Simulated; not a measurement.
# CO on Rh (Rhodium) (111), part 2 of 4

This session takes Rh (Rhodium) and sets out to prepare the clean (111) slab, then find where and how strongly CO adsorbs.

DFT PBE, scalar-relativistic, plane waves, PAW. The steps go on from the part before.

### Step 4. CO put at a top (Rh) site

The COD entry's cell or inner coordinates are ideal or old and differ from later refinements, so a difference from it is no clean test against experiment.

input.yaml

```yaml
crystal:
  lattice:
    - [5.4164069176, 0.0, 0.0]
    - [-1.3541017294, 2.3453729939, 0.0]
    - [0.0, 0.0, 26.7837165937]
  atoms:
    - { symbol: Rh, position: [0.3333333333, 0.3333333333, 0.3173570019] }
    - { symbol: Rh, position: [0.8333333333, 0.3333333333, 0.3173570019] }
    - { symbol: Rh, position: [0.6666666667, 0.6666666667, 0.3999160769] }
    - { symbol: Rh, position: [0.1666666667, 0.6666666667, 0.3999160769] }
    - { symbol: Rh, position: [8.5e-09, 8.5e-09, 0.4807423836] }
    - { symbol: Rh, position: [0.5000000085, 8.5e-09, 0.4807423836] }
    - { symbol: Rh, position: [0.333333317, 0.333333317, 0.5620217212] }
    - { symbol: Rh, position: [0.833333317, 0.333333317, 0.5620217212] }
    - { symbol: C, position: [0.333333317, 0.333333317, 0.6456546252] }
    - { symbol: O, position: [0.333333317, 0.333333317, 0.6885911608] }
basis:
  ecutwfc: 420
kpoints:
  mp_grid: { grid: [6, 12, 1] }
hamiltonian:
  xc: pbe
scf:
  occupations: { method: gaussian, width: 0.1 }
output:
  forces: true
  eigenvalues: true
  write_density: true
  write_potential: true
  elf: true
  volumetric_format: npy
relax:
  adjacent_minimum: "off"
  f_tol: 0.03
  max_steps: 70
  constraints: [{ sites: [0, 1, 2, 3] }]
efield:
  axis: 3
  dipole_correction: true
```

Started as:

```
dft run input.yaml --threads 2 --pin off --max-ram 5120MiB --backend cpu --events-out ev --progress --plain --runs-dir out
```

Log:

```text
Warning: RAYON_NUM_THREADS=2 ignored (pool sized by the plan → 2); use --threads N
Engine: dft, aarch64-unknown-linux-gnu
Pseudopotentials: kind: paw
Pseudopotential: Rh, paw, valence charge 17, recommended cutoff 420 eV (normal), Rh.paw
Pseudopotential: C, paw, valence charge 4, recommended cutoff 420 eV (normal), C.paw
Pseudopotential: O, paw, valence charge 6, recommended cutoff 420 eV (normal), O.paw
Functional definition: PBE
  parameter kappa = 0.804
  parameter beta = 0.06672455060314922
  exchange = pbe_x(kappa = kappa, mu = beta*pi^2/3)
  correlation = pbe_c(beta = beta)
Crystal: 10 atoms, lattice volume = 340.247 Å³
Basis set: ecut = 420 eV, 6679 PW (Γ), exchange–correlation on 80×40×360 points (8 copies of the dense FFT grid, shifted against one another)
Bands: 88, of which v1, the nominal top of the filled ones, is band 73 counted from 1 (72 counted from 0)
Symmetry: 2 space group operations
Space group: Pm (ITA 6), of the structure as read, at distance tolerance 7.0e-5 Å
k-points: 25 of 72 (time reversal used)
Non-local potential: Rh, projectors of the file, l = 0: 3, l = 1: 2, l = 2: 2, l = 3: 1
Non-local potential: C, projectors of the file, l = 0: 2, l = 1: 2, l = 2: 1
Non-local potential: O, projectors of the file, l = 0: 2, l = 1: 2, l = 2: 1
PAW form: soft (Blöchl's): semilocal exchange-correlation on the pseudo side does not see the compensation charge
PAW one-centre angular grid: Rh, 590 points (default); XC on 64 Gauss nodes
PAW one-centre angular grid: C, 110 points (default); XC on 64 Gauss nodes
PAW one-centre angular grid: O, 110 points (default); XC on 64 Gauss nodes
Initial density: superposition of atomic densities (neutral atoms: chi_scale 0, normalization atom), corrected by the library's trained network
Initial wavefunctions: pseudopotential atomic-orbital guess
Functional: x = pbe(κ = 0.804, μ = 0.2195149727645171), c = pbe(β = 0.06672455060314922)
SCF iter   1: F=—  HF=-52037.282306 eV  |F-HF|=—  |Δ(HF+E_count)|=         —  Δρ=8.58e-3  dr2=1.34e0  ethr=1.77e-3  p=0.007 e·Å  D=3.94e-3 V/Å  ΔV_dip=-0.11 eV  dr2_dipole=2.33e-1  V_vac-E_F(+/−)=4.89/5.00 eV  ⟨swp⟩=7.6  Hψ=9543  notcnv=0  defer=17
efield: sawtooth ramp at fractional position 0.9530 (placed from the atoms, in the widest stretch of the axis that holds none; the zero of the levels goes with the place), width 0.1000; the density the first Hamiltonian is built on has a dipole p = 0.007 e·Å; the dipole correction subtracts the counter field D = 3.94e-3 V/Å, which shifts the + side's vacuum level by -0.11 eV against the − side's; the planar-averaged density in the ramp window peaks in size at 5.4e-5 e/Å³
preconditioner: auto → LDOS  [metal: Δε(μ)=0.009 eV  Ē_g=6.217 eV  σ=0.100 eV  W_gap=0.05  n_scr=64 (ndim 8)  ℏωp=18.2 eV  f_vac=0.565  D(μ)=10.99/eV (n_scr^D=64)  β→1.0]
SCF iter   2: F=—  HF=-52037.262233 eV  |F-HF|=—  |Δ(HF+E_count)|=   2.01e-2  Δρ=4.30e-3  dr2=8.37e-2  ethr=9.15e-4  p=0.008 e·Å  D=4.45e-3 V/Å  ΔV_dip=-0.12 eV  dr2_dipole=7.67e-3  V_vac-E_F(+/−)=4.99/5.11 eV  ⟨swp⟩=2.0  Hψ=2740  notcnv=0  defer=106
SCF iter   3: F=—  HF=-52037.256574 eV  |F-HF|=—  |Δ(HF+E_count)|=   5.66e-3  Δρ=1.52e-3  dr2=1.68e-2  ethr=5.73e-5  p=0.010 e·Å  D=5.33e-3 V/Å  ΔV_dip=-0.14 eV  dr2_dipole=1.68e-3  V_vac-E_F(+/−)=4.99/5.14 eV  ⟨swp⟩=2.1  Hψ=3349  notcnv=0  defer=106
SCF iter   4: F=—  HF=-52037.254312 eV  |F-HF|=—  |Δ(HF+E_count)|=   2.26e-3  Δρ=4.40e-4  dr2=3.03e-3  ethr=1.15e-5  p=0.009 e·Å  D=4.84e-3 V/Å  ΔV_dip=-0.13 eV  dr2_dipole=7.48e-4  V_vac-E_F(+/−)=5.00/5.13 eV  ⟨swp⟩=2.8  Hψ=3093  notcnv=0  defer=106
SCF iter   5: F=—  HF=-52037.254187 eV  |F-HF|=—  |Δ(HF+E_count)|=   1.24e-4  Δρ=1.47e-4  dr2=1.92e-4  ethr=2.08e-6  p=0.009 e·Å  D=4.71e-3 V/Å  ΔV_dip=-0.13 eV  dr2_dipole=4.90e-5  V_vac-E_F(+/−)=5.01/5.14 eV  ⟨swp⟩=2.0  Hψ=2961  notcnv=0  defer=99
SCF iter   6: F=-52037.254227 eV  HF=-52037.254230 eV  |F-HF|=2.91e-6  |Δ(HF+E_count)|=   4.27e-5  Δρ=4.95e-5  dr2=1.36e-5  ethr=1.54e-8  p=0.009 e·Å  D=4.60e-3 V/Å  ΔV_dip=-0.12 eV  dr2_dipole=2.26e-6  V_vac-E_F(+/−)=5.01/5.13 eV  ⟨swp⟩=21.8  Hψ=23081  notcnv=0
SCF 1 converged in 6 iterations: F = -52037.254227 eV  dr2 = 1.36e-5
relax step   1: F+E_penalty+E_count = -52037.25422722 eV  Δ(F+E_penalty+E_count) = +0.000e0 eV  max|allowed force component| = 2.785e0 eV/Å  Δτ_max = 0.0000 Å  (6 SCF iters, dr2 threshold 2.25e-5 eV, accepted)
[... from here on, the SCF cycles and remarks between the steps are left out ...]
relax step   2: F+E_penalty+E_count = -52037.96978593 eV  Δ(F+E_penalty+E_count) = -7.156e-1 eV  max|allowed force component| = 2.068e0 eV/Å  Δτ_max = 0.1933 Å  (6 SCF iters, dr2 threshold 1.00e-4 eV, accepted)
relax step   3: F+E_penalty+E_count = -52037.32028574 eV  Δ(F+E_penalty+E_count) = +6.495e-1 eV  max|allowed force component| = 8.346e0 eV/Å  Δτ_max = 0.1918 Å  (7 SCF iters, dr2 threshold 1.00e-4 eV, rejected (line search))
relax step   4: F+E_penalty+E_count = -52037.98647809 eV  Δ(F+E_penalty+E_count) = -1.669e-2 eV  max|allowed force component| = 3.655e0 eV/Å  Δτ_max = 0.0959 Å  (10 SCF iters, accepted)
relax step   5: F+E_penalty+E_count = -52038.07166704 eV  Δ(F+E_penalty+E_count) = -8.519e-2 eV  max|allowed force component| = 1.804e-1 eV/Å  Δτ_max = 0.0824 Å  (5 SCF iters, dr2 threshold 1.00e-4 eV, accepted)
relax step   6: F+E_penalty+E_count = -52038.07213618 eV  Δ(F+E_penalty+E_count) = -4.691e-4 eV  max|allowed force component| = 1.145e-2 eV/Å  Δτ_max = 0.0093 Å  (5 SCF iters, dr2 threshold 2.03e-6 eV, accepted)
relax step   7: F+E_penalty+E_count = -52038.07213634 eV  Δ(F+E_penalty+E_count) = -1.638e-7 eV  max|allowed force component| = 1.111e-2 eV/Å  Δτ_max = 0.0000 Å  (3 SCF iters, accepted)
WARN: The output density's exchange-correlation potential varies sharply where the density is thin. Do not read a vacuum level from v_tot or v_xc, or from such a field of the output density. On a cell that repeats whose density bears no net charge and no dipole along the vacuum's axis use v_es (v_loc + v_h of the components); under efield.dipole_correction with no amplitude use v_es + v_field, which holds any external_charges[].barrier, or the levels of the report's work_function block, which leave it out; under a non-zero efield.amplitude the vacuum is tilted and has no level; on a cell that repeats and bears such a dipole with no correction it is tilted too, and efield.dipole_correction with no amplitude gives each side of its ramp a level where efield: is served; in a cell that repeats whose density bears a net charge (total_charge, or a fill off its count) it is curved and has none; of a slab under crystal.periodic whose density bears no net charge use v_es, which has a level on each side, short of where the two are joined; of another it falls or rises all the way out and has none; of a slab beside external_charges read slab_vacuum_level instead, which it has where they leave it neutral. The grid or the basis barely resolves most such structure, and the values can differ between equally converged runs; as a rule a tighter scf.convergence.dr2_threshold does not remove it. Where the density itself ripples (under the LDA too) a higher basis.ecutwfc lessens it. The files hold the spikes' plane waves up to the density's cutoff. Files: v_tot_of_output_density and the like, and their columns of v_z.tsv (output.write_potential); v_xc_of_output_density and the like, and their columns of v_comp_z.tsv (output.write_potential_components). Measured: with its Gaussian average of σ = 0.25 Å subtracted twice, the exchange-correlation potential is over 0.1 eV at 383 of the grid points where the equally averaged density (valence and model cores) is under 1e-3 e/Å³, and 0.900 eV at the most among them, at an averaged density of 8.2e-4 e/Å³. The input density's (outcome.potential() and, of a run that writes arrays, v_tot and v_xc) is over 0.1 eV, so measured, at 381 points of its own thin density, 0.902 eV at the most. See output.write_potential in the manual, Limitations
SCF converged after 3 iterations
Free energy (F): -52038.072136 eV
Harris-Foulkes:  -52038.072136 eV  (|F-HF|=9.94e-9)
Internal energy: -52038.016839 eV  (E = F + TS)
E sigma→0 (E₀):  -52038.044488 eV
Entropy (-TS):   -0.055297 eV (-5.530 meV/atom)
Fermi energy:    4.125003 eV
Dipole field:    D = -0.030866 V/Å  (p = -0.058038 e·Å, saw-weighted, corrected)
Work function:   Φ+ = 5.9468 eV   Φ− = 5.1201 eV
Levels:          The Fermi level and band energies are counted from a zero that moves with the ramp; work functions are not
--- Per-component energies (eV) ---
  E_band       = -3195.304957
  E_kinetic    = 4836.861499
  E_local      = -287490.810478  (includes V_loc(G=0)·N_el)
  E_nonlocal   = 2917.089466
  E_hartree    = 140565.289372
  E_xc         = -1888.694369
  E_vxc        = -2370.609343  (∫ρ·V_xc dr)
  E_paw        = -28953.477763  (= ΣΔE_a)
  E_vpaw       = -2212.751962  (= ΣTr[D̂ρ^β])
  E_aug_tail   = 0.009317  (compensation charges beyond the density's cutoff)
  E_efield     = 0.000896  (sawtooth field / dipole correction)
  E_vefield    = -5.644540  (∫n·V_field dr)
  E_ewald      = 117975.715222
  E_smearing   = -0.055297  (= −TS)
  E_closure    = 0.000000  (closes the sum)
  Σ components = -52038.072136   (vs F -52038.072136, Δ=0.00e0)
--- Forces (eV/Å), atoms counted from 1 ---
  atom   1  Rh     0.02874906     0.01659828     0.30543361
  atom   2  Rh    -0.02904117    -0.01676693     0.29937357
  atom   3  Rh    -0.05694951    -0.03287981    -0.60690450
  atom   4  Rh     0.06230764     0.03597333     0.00564743
  atom   5  Rh    -0.00171959    -0.00099280    -0.00326540
  atom   6  Rh     0.00267553     0.00154472     0.00494282
  atom   7  Rh    -0.00452583    -0.00261299    -0.01111385
  atom   8  Rh    -0.00366254    -0.00211457     0.00155939
  atom   9  C      0.00382159     0.00220640    -0.00569186
  atom  10  O     -0.00168424    -0.00097240     0.00997259
  max |Σ_I F_I| component: 4.62e-5 eV/Å
--- Band table (eV; the first three rows and the last of 25) ---
  k-point 0: bands = ["-74.7713", "-74.7399", "-74.6736", "-74.6555", "-74.5807", "-74.2113", "-74.1571", "-74.1377", "-42.9716", "-42.8767", "-42.8436", "-42.7680", "-42.6732", "-42.5680", "-42.4780", "-42.4692", "-42.4079", "-42.3853", "-42.3525", "-42.3369", "-42.3201", "-42.3191", "-42.2350", "-42.2340", "-41.9972", "-41.9882", "-41.9355", "-41.9236", "-41.8918", "-41.8785", "-41.8673", "-41.8668", "-19.5170", "-5.7524", "-3.3263", "-2.8978", "-2.5664", "-1.9668", "-1.7168", "-1.6202", "-1.4737", "-1.3766", "-1.3195", "-0.9813", "-0.8090", "-0.7223", "-0.2441", "0.6034", "0.9402", "1.0963", "1.1650", "1.1702", "1.2563", "1.2712", "1.3354", "1.3798", "1.6117", "1.6509", "1.7801", "1.7868", "2.1330", "2.3232", "2.5462", "2.7812", "3.0118", "3.0831", "3.1697", "3.2396", "3.5289", "3.6565", "3.8989", "3.9574", "4.2257", "4.3896", "4.4956", "4.5481", "4.6740", "4.8199", "4.8224", "4.9918", "5.1534", "5.5002", "6.6478", "7.7131", "8.0633", "8.8456", "9.1515", "9.2192"]
[... 3 lines left out ...]
--- Relaxed structure (7 steps of the walk, 6 accepted, 0 SCFs on fresh bases) ---
  F+E_penalty+E_count = -52038.07213634 eV   max|allowed force component| = 1.111e-2 eV/Å
  atoms:
    - { symbol: Rh, position: [0.3333333332999999, 0.33333333329999987, 0.31735700189999994] }
    - { symbol: Rh, position: [0.8333333332999997, 0.3333333332999999, 0.31735700189999994] }
    - { symbol: Rh, position: [0.6666666666999999, 0.6666666666999997, 0.3999160768999999] }
    - { symbol: Rh, position: [0.16666666669999997, 0.6666666666999999, 0.3999160768999999] }
    - { symbol: Rh, position: [0.0016445663624408873, 0.0016445663624408868, 0.4811772951977969] }
    - { symbol: Rh, position: [0.5028290243682049, 0.002829024368204846, 0.48160510165833126] }
    - { symbol: Rh, position: [0.33240116608809456, 0.33240116608809456, 0.5688693154486756] }
    - { symbol: Rh, position: [0.8338130303417597, 0.3338130303417599, 0.5616146005046319] }
    - { symbol: C, position: [0.33968435721387435, 0.3396843572138743, 0.6372993613633056] }
    - { symbol: O, position: [0.3452716403720925, 0.3452716403720925, 0.6803774846500715] }
```

Wall time 5 min (2 threads of Arm Neoverse V2, shared host); peak memory 0.97 GiB.

Step by step:

| step | E - E(step 1) (eV/cell) | largest force component (eV/Å) |
| --- | --- | --- |
| 1 | 0.0000 | 2.7854 |
| 2 | -0.7156 | 2.0678 |
| 3 | -0.0661 | 8.3463 |
| 4 | -0.7323 | 3.6555 |
| 5 | -0.8174 | 0.1804 |
| 6 | -0.8179 | 0.0115 |
| 7 | -0.8179 | 0.0111 |

Step 1 is the start. Step 3 was tried and not accepted.

From the log: work function 5.95 eV (top face), 5.12 eV (bottom face); dipole along +c -0.058 e·Å per cell.

Plane-averaged electrostatic potential energy of an electron across the slab, counted from the Fermi level:

z (Å), V (eV) and a bar:
```
     2.68       5.12 #############################
     2.98       5.12 #############################
     3.57       5.12 #############################
     3.87       5.12 #############################
     4.46       5.12 #############################
     4.76       5.12 #############################
     5.36       5.10 #############################
     5.65       5.09 #############################
     6.25       4.96 #############################
     6.55       4.78 #############################
     7.14       3.45 ############################
     7.44       1.40 ##########################
     8.04     -15.44 ##########
     8.33     -24.15 #
     8.93     -16.88 ########
     9.23      -5.96 ###################
     9.82      -2.14 ######################
    10.12     -11.04 ##############
    10.42     -21.57 ####
    11.01     -21.44 ####
    11.31     -10.90 ##############
    11.90      -1.18 #######################
    12.20      -7.47 #################
    12.80     -25.36 
    13.09     -23.78 ##
    13.69      -4.21 ####################
    13.99      -0.39 ########################
    14.58     -12.27 #############
    14.88     -21.93 ###
    15.48     -19.76 #####
    15.77      -9.25 ###############
    16.37       1.47 ##########################
    16.67      -0.29 ########################
    16.96      -3.10 #####################
    17.56       0.42 #########################
    17.86       0.23 #########################
    18.45       0.65 #########################
    18.75       3.50 ############################
    19.34       5.78 ##############################
    19.64       5.90 ##############################
    20.24       5.94 ##############################
    20.53       5.95 ##############################
    21.13       5.95 ##############################
    21.43       5.95 ##############################
    22.02       5.95 ##############################
    22.32       5.95 ##############################
    22.91       5.95 ##############################
    23.21       5.95 ##############################
    23.81       5.95 ##############################
    24.11       5.95 ##############################
```

Density in a lattice plane of the grid's cell (edges 5.42 and 26.78 Å, at 0.332 of the third edge), which holds Rh and C and O.

Values in e/Å³, 12 rows by 6 columns:
```
0.00 0.00 0.00 0.00 0.00 0.00
0.00 0.00 0.00 0.00 0.00 0.00
0.00 0.00 0.00 0.00 0.00 0.00
0.01 0.30 5.20 0.41 0.01 0.00
0.49 0.84 8.71 0.73 0.52 5.23
0.65 0.62 0.25 0.67 0.65 0.26
0.67 0.71 0.23 0.66 0.71 0.23
0.68 0.75 8.23 0.68 0.76 8.22
0.02 0.02 0.03 0.02 0.02 0.03
0.00 0.00 0.00 0.00 0.00 0.00
0.00 0.00 0.00 0.00 0.00 0.00
0.00 0.00 0.00 0.00 0.00 0.00
```
Columns run along the first of these edges and rows up along the second, over one cell in 6 and 12 even steps from the bottom left corner. Atoms in the plane (fractional): Rh at (0.33, 0.32), Rh at (0.83, 0.32), Rh at (0.33, 0.57), Rh at (0.83, 0.56), C at (0.34, 0.64), O at (0.35, 0.68).

ELF in the same plane.

Ten even steps from ' ' (0.00) to '@' (0.89):
```
            
            
            
            
            
  ##@@%%    
  ++**++    
..------..--
----##::--%%
::::----::::
::::::::::::
----::----::
::::==::::==
----%%----%%
....  ....  
            
            
            
            
            
```
Columns run along the first of these edges and rows up along the second, over one cell in 6 and 20 even steps from the bottom left corner. Atoms in the plane (fractional): Rh at (0.33, 0.32), Rh at (0.83, 0.32), Rh at (0.33, 0.57), Rh at (0.83, 0.56), C at (0.34, 0.64), O at (0.35, 0.68).

Both are smooth fields of the valence electrons: close to the nuclei they are not physical.

The highest ELF values outside the cores: 0.90 beside O, off the lines to its neighbours, 0.6 Å from O; 0.89 in the shell around C, 0.5 Å from C; 0.85 on the C–O line, 0.5 Å from C.

(Continued in part 3 of 4.)
